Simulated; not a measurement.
# ThPd2B2C (ThB2Pd2C-type): Hubbard U from linear response

What U does linear response give for ThPd2B2C (ThB2Pd2C-type), and how much does it depend on the protocol?

Program: an electronic-structure code. Level of theory: DFT with U by linear response, scalar-relativistic, plane waves, PAW. These are calculated values, not measurements.

4 further runs of the same task are left out: 4 set aside as unsound or not needed.

## Step 1: Starting point

The structure is tetragonal, space group I4/mmm (No. 139). The conventional cell has a = 3.847 Å, b = 3.847 Å, c = 10.784 Å, α = 90.00°, β = 90.00°, γ = 90.00°. Around B (site symmetry 4mm) lie 1 C at 1.49 Å. C (site symmetry 4/mmm) is surrounded by 2 B at 1.49 Å. Around Pd (site symmetry -4m2) lie 4 B at 2.27 Å. Around Th (site symmetry 4/mmm) lie 4 C at 2.72 Å and 8 B at 3.10 Å.

Coordinates:

```cif
data_structure
_symmetry_space_group_name_H-M 'I4/mmm'
_symmetry_Int_Tables_number 139
_cell_length_a 3.8475
_cell_length_b 3.8475
_cell_length_c 10.7837
_cell_angle_alpha 90.000
_cell_angle_beta 90.000
_cell_angle_gamma 90.000
_cell_volume 159.63
loop_
_atom_site_label
_atom_site_type_symbol
_atom_site_symmetry_multiplicity
_atom_site_Wyckoff_symbol
_atom_site_fract_x
_atom_site_fract_y
_atom_site_fract_z
_atom_site_occupancy
B1 B 4 e 0.00000 0.00000 0.13803 1
C1 C 2 a 0.00000 0.00000 0.00000 1
Pd1 Pd 4 d 0.00000 0.50000 0.25000 1
Th1 Th 2 b 0.50000 0.50000 0.00000 1
```

An earlier run at PBE left this cell at 13.303 Å³/atom and 0.02 GPa (8×8×8 mesh), a metal on this mesh.

The cell stays fixed from here on.

## Step 2: PBE, one shot, started from U = 0, 2×2×2 q-mesh, all-electron orthogonalised atomic projectors

Contents of input.yaml:

```yaml
crystal:
  lattice:
    - [-1.9237490056, 1.9237490056, 5.3918606797]
    - [1.9237490056, -1.9237490056, 5.3918606797]
    - [1.9237490056, 1.9237490056, -5.3918606797]
  atoms:
    - { symbol: B, position: [0.1380253569, 0.1380253569, 0.0] }
    - { symbol: B, position: [0.8619746431, 0.8619746431, 0.0] }
    - { symbol: C, position: [0.0, 0.0, 0.0] }
    - { symbol: Pd, position: [0.75, 0.25, 0.5] }
    - { symbol: Pd, position: [0.25, 0.75, 0.5] }
    - { symbol: Th, position: [0.5, 0.5, 0.0] }
basis:
  ecutwfc: 420
  ecutrho_ratio: 4
kpoints:
  mp_grid: { grid: [10, 10, 10] }
hamiltonian:
  xc: pbe
  hubbard:
    sites: [{ species: Th, l: f, u_eff: linear-response }]
    lr: { qmesh: [2, 2, 2] }
scf:
  occupations: { method: gaussian, width: 0.05 }
output:
  forces: true
  stress: true
  eigenvalues: true
  populations: true
  hubbard: { sites: [{ species: Th, l: f }] }
  dos: { projected: true, de: 0.02 }
  write_density: true
  write_potential: true
  elf: true
  volumetric_format: npy
```

On the command line:

```
> dft run input.yaml --threads 8 --pin off --max-ram 12288MiB --backend cpu --events-out ev --progress --plain --runs-dir out
```

The log of the run:

```text
Warning: output.stress: scf.convergence.dr2_threshold = 1e-7 eV (the SCF's general default) is looser than the 6e-10 eV advised for a printed stress (1e-10 eV for each atom of the cell: 6). What an SCF threshold leaves in a stress goes as its square root, and in the free energy as the threshold itself, and one threshold admits the most on a small cell: of the crystals measured, under no hybrid functional and no lock of the moments, on runs that ended without the residual-converged pass, on stresses that held no estimate of that error, the worst erred by over 100 MPa in a component at 1e-7 eV an atom and by under 5 at 1e-10. Set scf.convergence.dr2_threshold to 6e-10 eV or tighter. The threshold is an SCF's pass mark: one that does not reach it within its budget of iterations ends unconverged, or closes short of it on a stop that the run arms, and scf.convergence.dr2_threshold's page says what that costs each kind of run
Warning: RAYON_NUM_THREADS=8 ignored (pool sized by the plan → 8); use --threads N
B: projections on atomic orbitals take those of the free atom [He] 2s2 2p1, of charge +0.00 (hamiltonian.pseudopotentials.projection_atoms); the dataset's partial waves leave at most 3.0e-9 of an orbital's norm unspanned inside its sphere
C: projections on atomic orbitals take those of the free atom [He] 2s2 2p2, of charge +0.00 (hamiltonian.pseudopotentials.projection_atoms); the dataset's partial waves leave at most 3.7e-9 of an orbital's norm unspanned inside its sphere
Pd: projections on atomic orbitals take those of the free atom [Ar 3d10] 4s2 4p6 4d10, of charge +0.00 (hamiltonian.pseudopotentials.projection_atoms); the dataset's partial waves leave at most 1.0e-5 of an orbital's norm unspanned inside its sphere
Th: projections on atomic orbitals take those of the free atom [Xe 4f14 5d10] 5f0 6s2 6p6 6d2 7s2, of charge +0.00 (hamiltonian.pseudopotentials.projection_atoms); the dataset's partial waves leave at most 9.8e-5 of an orbital's norm unspanned inside its sphere
Engine: dft, aarch64-unknown-linux-gnu
Pseudopotentials: kind: paw
Pseudopotential: B, paw, valence charge 3, recommended cutoff 420 eV (normal), B.paw
Pseudopotential: C, paw, valence charge 4, recommended cutoff 420 eV (normal), C.paw
Pseudopotential: Pd, paw, valence charge 18, recommended cutoff 420 eV (normal), Pd.paw
Pseudopotential: Th, paw, valence charge 12, recommended cutoff 420 eV (normal), Th.paw
Functional definition: PBE
  parameter kappa = 0.804
  parameter beta = 0.06672455060314922
  exchange = pbe_x(kappa = kappa, mu = beta*pi^2/3)
  correlation = pbe_c(beta = beta)
davidson cushion auto → on  (block headroom 6 < Hubbard manifold empty extent 7; pin scf.eigensolver.cushion to override)
LR-U cycle 1: input U_eff = [0.000] eV
Crystal: 6 atoms, lattice volume = 79.817 Å³
Basis set: ecut = 420 eV, 1567 PW (Γ), exchange–correlation on 90×90×90 points (8 copies of the dense FFT grid, shifted against one another)
Bands: 35, of which v1, the nominal top of the filled ones, is band 29 counted from 1 (28 counted from 0)
Symmetry: 16 space group operations
Space group: I4/mmm (ITA 139), of the structure as read, at distance tolerance 4.3e-5 Å
k-points: 102 of 1000
Non-local potential: B, projectors of the file, l = 0: 2, l = 1: 2, l = 2: 1
Non-local potential: C, projectors of the file, l = 0: 2, l = 1: 2, l = 2: 1
Non-local potential: Pd, projectors of the file, l = 0: 2, l = 1: 2, l = 2: 2, l = 3: 1
Non-local potential: Th, projectors of the file, l = 0: 3, l = 1: 2, l = 2: 2, l = 3: 3
PAW form: soft (Blöchl's): semilocal exchange-correlation on the pseudo side does not see the compensation charge
PAW one-centre angular grid: B, 110 points (default); XC on 64 Gauss nodes
PAW one-centre angular grid: C, 110 points (default); XC on 64 Gauss nodes
PAW one-centre angular grid: Pd, 590 points (default); XC on 64 Gauss nodes
PAW one-centre angular grid: Th, 590 points (default); XC on 64 Gauss nodes
Initial density: superposition of atomic densities (chi_scale 0.1, normalization cell, long waves kept (reshape's long-wave potential 0.00 eV rms))
Initial wavefunctions: pseudopotential atomic-orbital guess
Functional: x = pbe(κ = 0.804, μ = 0.2195149727645171), c = pbe(β = 0.06672455060314922)
SCF iter   1: F=—  HF=-27780.704932 eV  |F-HF|=—  |Δ(HF+E_count)|=         —  Δρ=5.92e-1  dr2=7.36e2  ethr=1.00e-1  ⟨swp⟩=3.1  Hψ=11128  notcnv=0
preconditioner: auto → Kerker (q_TF=auto, 2.587 Å⁻¹)  [metal: Δε(μ)=0.003 eV  Ē_g=7.514 eV  σ=0.050 eV  W_gap=0.04  n_scr=32 (ndim 8)  ℏωp=26.3 eV  f_vac=0.000  D(μ)=11.25/eV (n_scr^D=164)]
SCF iter   2: F=—  HF=-27766.034711 eV  |F-HF|=—  |Δ(HF+E_count)|=    1.47e1  Δρ=2.99e-1  dr2=8.60e1  ethr=1.00e-1  ⟨swp⟩=4.9  Hψ=12971  notcnv=0  defer=1
SCF iter   3: F=—  HF=-27751.027835 eV  |F-HF|=—  |Δ(HF+E_count)|=    1.50e1  Δρ=1.40e-1  dr2=2.50e1  ethr=1.00e-1  ⟨swp⟩=2.2  Hψ=7873  notcnv=0  defer=1
SCF iter   4: F=—  HF=-27746.268540 eV  |F-HF|=—  |Δ(HF+E_count)|=    4.76e0  Δρ=4.99e-2  dr2=4.01e0  ethr=4.31e-2  ⟨swp⟩=4.7  Hψ=8829  notcnv=0  defer=26
SCF iter   5: F=—  HF=-27745.337791 eV  |F-HF|=—  |Δ(HF+E_count)|=   9.31e-1  Δρ=2.31e-2  dr2=8.96e-1  ethr=6.91e-3  ⟨swp⟩=5.6  Hψ=9928  notcnv=0  defer=55
iter 6 solved again at ethr=1.50e-4 eV; its pass at ethr=1.55e-3 eV (dr2=8.72e-2 eV) is discarded
SCF iter   6: F=—  HF=-27745.193399 eV  |F-HF|=—  |Δ(HF+E_count)|=   1.44e-1  Δρ=6.70e-3  dr2=8.16e-2  ethr=1.50e-4  ⟨swp⟩=3.9  Hψ=17097  notcnv=0  defer=14
SCF iter   7: F=—  HF=-27745.175864 eV  |F-HF|=—  |Δ(HF+E_count)|=   1.75e-2  Δρ=2.82e-3  dr2=1.68e-2  ethr=1.41e-4  ⟨swp⟩=4.4  Hψ=9225  notcnv=0  defer=6
SCF iter   8: F=—  HF=-27745.174696 eV  |F-HF|=—  |Δ(HF+E_count)|=   1.17e-3  Δρ=1.49e-3  dr2=4.72e-3  ethr=2.90e-5  ⟨swp⟩=2.8  Hψ=7462  notcnv=0  defer=2
SCF iter   9: F=—  HF=-27745.174060 eV  |F-HF|=—  |Δ(HF+E_count)|=   6.35e-4  Δρ=4.36e-4  dr2=3.71e-4  ethr=8.13e-6  ⟨swp⟩=3.2  Hψ=7924  notcnv=0
[... 7 lines left out ...]
SCF 1 converged in 16 iterations: F = -27745.174054 eV  dr2 = 2.19e-12
LR-U reference ψ shed before the perturbed-orbit SCFs — 0.08 GiB of wavefunction and exchange-operator storage released
NSCF: frozen V_eff on 102 k-points
NSCF: frozen V_eff on 564 k-points
DFPT response loops at q = (0, -0.5, 0) (fractional): preconditioner auto → Kerker (q_TF=auto, 2.587 Å⁻¹) (partly filled bands, converged f_vac=0.000); β = 1.00, the filter's whole step (`scf.mixing.beta` (0.50) is not read by the response loops under this deck's `scf.mixing.preconditioner`; to damp them name `kerker` or `kerker_dos`, under which they read `scf.mixing.beta`, and type it under 1.00, their step now; both keys bind the ground state too); Broyden in place of MSR1
NSCF: frozen V_eff on 342 k-points
DFPT response loops at q = (0, 0, -0.5) (fractional): mixed as the last ones told, above
NSCF: frozen V_eff on 102 k-points
DFPT response loops at q = (0, 0, 0) (fractional): mixed as the last ones told, above
NSCF: frozen V_eff on 204 k-points
DFPT response loops at q = (-0.5, -0.5, -0.5) (fractional): mixed as the last ones told, above
LR-U cycle 1: largest |computed − input| of the U and V asked for = 2.2562 eV
LR-U result after 1 cycle(s), on the 2×2×2 q mesh at shift [0, 0, 0]:
  orbit [5]: n₀ = 0.6014, χ₀ = -0.2912 eV⁻¹, χ = -0.1757 eV⁻¹, U = 2.256 eV (written back: yes)
  q = [0.0000, 0.0000, 0.0000], weight 0.1250: sites [5] shifted on 102 pairs of k-points with 35 bands, 5 passes, the loops' stops and last bands leave some 9.7e-5 eV⁻¹ in χ
  q = [0.0000, 0.0000, -0.5000], weight 0.2500: sites [5] shifted on 171 pairs of k-points with 35 bands, 5 passes, the loops' stops and last bands leave some 8.3e-5 eV⁻¹ in χ
  q = [0.0000, -0.5000, 0.0000], weight 0.5000: sites [5] shifted on 282 pairs of k-points with 35 bands, 5 passes, the loops' stops and last bands leave some 1.0e-4 eV⁻¹ in χ
  q = [-0.5000, -0.5000, -0.5000], weight 0.1250: sites [5] shifted on 102 pairs of k-points with 35 bands, 6 passes, the loops' stops and last bands leave some 7.1e-5 eV⁻¹ in χ
[... 1 line left out ...]
preconditioner: auto → Kerker (q_TF=auto, 2.587 Å⁻¹)  [metal: Δε(μ)=0.006 eV  Ē_g=7.972 eV  σ=0.050 eV  W_gap=0.07  n_scr=32 (ndim 8)  ℏωp=26.3 eV  f_vac=0.000  D(μ)=8.76/eV (n_scr^D=118)]
[... 1 line left out ...]
SCF iter   3: F=—  HF=-27746.650077 eV  |F-HF|=—  |Δ(HF+E_count)|=    9.13e0  Δρ=9.59e-2  dr2=1.01e1  ethr=3.10e-3  ⟨swp⟩=4.6  Hψ=9248  notcnv=0  defer=135
SCF iter   4: F=—  HF=-27744.820563 eV  |F-HF|=—  |Δ(HF+E_count)|=    1.83e0  Δρ=2.21e-2  dr2=5.30e-1  ethr=3.10e-3  ⟨swp⟩=5.2  Hψ=8805  notcnv=0  defer=154
SCF iter   5: F=—  HF=-27744.614710 eV  |F-HF|=—  |Δ(HF+E_count)|=   2.06e-1  Δρ=5.39e-3  dr2=2.65e-2  ethr=9.14e-4  ⟨swp⟩=5.1  Hψ=7535  notcnv=0  defer=152
SCF iter   6: F=—  HF=-27744.611859 eV  |F-HF|=—  |Δ(HF+E_count)|=   2.85e-3  Δρ=2.35e-3  dr2=8.95e-3  ethr=4.57e-5  ⟨swp⟩=3.5  Hψ=6851  notcnv=0  defer=153
SCF iter   7: F=—  HF=-27744.611228 eV  |F-HF|=—  |Δ(HF+E_count)|=   6.31e-4  Δρ=1.12e-3  dr2=2.93e-3  ethr=1.54e-5  ⟨swp⟩=1.3  Hψ=3641  notcnv=0  defer=148
SCF iter   8: F=—  HF=-27744.610979 eV  |F-HF|=—  |Δ(HF+E_count)|=   2.49e-4  Δρ=5.83e-4  dr2=8.40e-4  ethr=5.05e-6  ⟨swp⟩=1.1  Hψ=3455  notcnv=0  defer=148
SCF iter   9: F=—  HF=-27744.610890 eV  |F-HF|=—  |Δ(HF+E_count)|=   8.93e-5  Δρ=2.89e-4  dr2=2.10e-4  ethr=1.45e-6  ⟨swp⟩=1.5  Hψ=3500  notcnv=0  defer=147
SCF iter  10: F=—  HF=-27744.610857 eV  |F-HF|=—  |Δ(HF+E_count)|=   3.29e-5  Δρ=3.07e-5  dr2=8.13e-7  ethr=3.62e-7  ⟨swp⟩=2.2  Hψ=4516  notcnv=0  defer=147
SCF iter  11: F=—  HF=-27744.610880 eV  |F-HF|=—  |Δ(HF+E_count)|=   2.36e-5  Δρ=8.59e-6  dr2=9.38e-8  ethr=1.72e-10  ⟨swp⟩=19.2  Hψ=33296  notcnv=0
SCF iter  12: F=-27744.610880 eV  HF=-27744.610880 eV  |F-HF|=2.18e-10  |Δ(HF+E_count)|=   3.33e-9  Δρ=2.30e-6  dr2=3.67e-9  ethr=1.62e-10  ⟨swp⟩=6.6  Hψ=22460  notcnv=0
SCF 2 converged in 12 iterations: F = -27744.610880 eV  dr2 = 3.67e-9
SCF converged after 12 iterations
Free energy (F): -27744.610880 eV
Harris-Foulkes:  -27744.610880 eV  (|F-HF|=2.18e-10)
Internal energy: -27744.605620 eV  (E = F + TS)
E sigma→0 (E₀):  -27744.608250 eV
Entropy (-TS):   -0.005260 eV (-0.877 meV/atom)
Fermi energy:    16.956153 eV
--- Per-component energies (eV) ---
  E_band       = -316.221353
  E_kinetic    = 1436.999418
  E_local      = -5641.130631  (includes V_loc(G=0)·N_el)
  E_nonlocal   = 636.346024
  E_hartree    = 2352.266185
  E_xc         = -841.379899
  E_vxc        = -740.463856  (∫ρ·V_xc dr)
  E_hubbard    = 0.487476  (on-site DFT+U / exact-exchange correction)
  E_vhub       = 0.468122  (the Hubbard potential's part of the band-sum identity)
  E_paw        = -19801.910155  (= ΣΔE_a)
  E_vpaw       = -712.970196  (= ΣTr[D̂ρ^β])
  E_aug_tail   = 0.000472  (compensation charges beyond the density's cutoff)
  E_ewald      = -5886.284510
  E_smearing   = -0.005260  (= −TS)
  E_closure    = 0.000000  (closes the sum)
  Σ components = -27744.610880   (vs F -27744.610880, Δ=0.00e0)
--- Forces (eV/Å), atoms counted from 1 ---
  atom   1  B      0.00000000    -0.00000000     0.08656674
  atom   2  B     -0.00000000    -0.00000000    -0.08656674
  atom   3  C      0.00000000     0.00000000     0.00000000
  atom   4  Pd     0.00000000    -0.00000000     0.00000000
  atom   5  Pd     0.00000000     0.00000000     0.00000000
  atom   6  Th    -0.00000000     0.00000000     0.00000000
  max |Σ_I F_I| component: 2.78e-17 eV/Å
--- Stress (GPa, compression-positive) ---
        1.249792       0.000000       0.000000
        0.000000       1.249792      -0.000000
        0.000000       0.000000       0.786365
  P = ⅓ Tr σ = 1.0953 GPa (10.953 kbar)
--- Band table (eV; the first three rows and the last of 102) ---
  k-point 0: bands = ["-68.3414", "-68.2979", "-34.1618", "-34.1618", "-34.0606", "-34.0100", "-33.9387", "-33.9387", "-23.0854", "-1.0603", "-0.7687", "-0.7687", "3.4389", "8.0769", "8.5368", "10.6371", "11.5024", "11.5024", "11.5155", "12.9382", "13.7438", "13.7438", "13.9335", "14.7754", "14.7754", "15.1019", "15.4394", "15.7083", "15.7083", "16.2217", "17.4042", "19.5085", "19.6682", "19.8942", "19.9407"]
  k-point 1: bands = ["-68.3393", "-68.3000", "-34.1646", "-34.1387", "-34.0582", "-34.0124", "-33.9630", "-33.9366", "-23.0789", "-1.0388", "-0.9324", "-0.8377", "3.7596", "8.0531", "8.7410", "10.7258", "11.1508", "11.6322", "11.7135", "12.9148", "13.4778", "13.5586", "13.9519", "14.3050", "14.4705", "14.9834", "15.0159", "15.8483", "16.1354", "16.5802", "17.4289", "19.6243", "19.8310", "19.8660", "19.9476"]
  k-point 2: bands = ["-68.3337", "-68.3055", "-34.1717", "-34.0779", "-34.0517", "-34.0265", "-34.0185", "-33.9312", "-23.0619", "-1.2285", "-1.0128", "-0.9843", "4.3045", "8.0058", "9.2581", "10.6587", "11.0508", "11.9938", "12.0566", "12.7408", "12.7626", "13.1185", "13.7689", "14.0403", "14.2320", "14.3278", "14.7465", "16.0519", "16.8159", "17.0356", "17.3818", "19.7718", "19.8108", "19.8533", "19.9002"]
  k-point 101: bands = ["-68.3414", "-68.2984", "-34.1615", "-34.1615", "-34.0608", "-34.0094", "-33.9387", "-33.9387", "-23.0841", "-1.1400", "-0.7615", "-0.7615", "3.5756", "7.5047", "9.6586", "10.2859", "11.4381", "11.4381", "11.5207", "12.9385", "12.9385", "13.2738", "14.2003", "14.4612", "14.9425", "14.9425", "15.1021", "16.2217", "16.8518", "18.2300", "18.2300", "18.9916", "19.5120", "19.5120", "19.6833"]
Occupation matrices written to <dir>
--- Löwdin populations: 6 sites ---
  site symbol       q [e]
     0      B      3.7770
     1      B      3.7770
     2      C      4.3950
     3     Pd     17.0670
     4     Pd     17.0670
     5     Th     11.5915
  spilling = 0.005610 (of n_electrons = 58.000000)
--- Occupation matrices: 1 shell (run DFT+U table (all-electron-ortho-atomic); ε = 2.02e-4) ---
  Th5 f_5F: site group D4h (4/mmm)
  Th5 f_5F -      Tr n = 0.2246  λ = 0.018 0.023 0.023 0.025 0.030 0.054 0.054  [z3 1.00 A2u(1.00) | 2× x(x2-3y2) 0.30 Eu(1.00) | xyz 1.00 B1u(1.00) | z(x2-y2) 1.00 B2u(1.00) | 2× xz2 0.30 Eu(1.00)]
  Tr n, λ and their labels are of the run-group-symmetrised matrices; stabiliser: 32 of 32 elements of G0×{1,Θ} (closed), max defect 1.3e-16 at τ = 4.3e-5
```

It took 75 s on 8 threads of Arm Neoverse V2, shared host; peak memory 1.9 GiB.

In short: volume 13.303 Å³/atom, pressure 1.10 GPa, metallic.

U = χ0⁻¹ − χ⁻¹ is taken from the full response matrices; their on-site elements and the result:

```tsv
shell on atoms	occupation in the state that responds	χ0 (1/eV)	χ (1/eV)	U (eV)
Th 6	0.60	-0.291	-0.176	2.26
```

The density of states, summed over windows 1 eV wide (Fermi level at zero):

```tsv
from	to	total	Pd 4d	B 2p	Th 6d	C 2p	Th 5f
-7	-6	2.79	1.13	0.81	0.09	0.24	0.02
-6	-5	4.39	2.37	1.11	0.23	0.45	0.02
-5	-4	6.29	4.16	1.00	0.36	0.49	0.05
-4	-3	5.22	3.98	0.50	0.25	0.21	0.05
-3	-2	6.36	4.46	0.41	0.41	0.75	0.09
-2	-1	2.10	0.92	0.38	0.29	0.26	0.06
-1	0	2.07	0.60	0.40	0.59	0.10	0.12
0	1	2.49	0.56	0.52	0.72	0.10	0.28
1	2	2.43	0.29	0.47	0.37	0.12	0.99
```

The projection uses the shells of the potentials' files: it has no valence p orbitals on Pd, so such weight is missing from the shares.

[end of part 1 of 4]
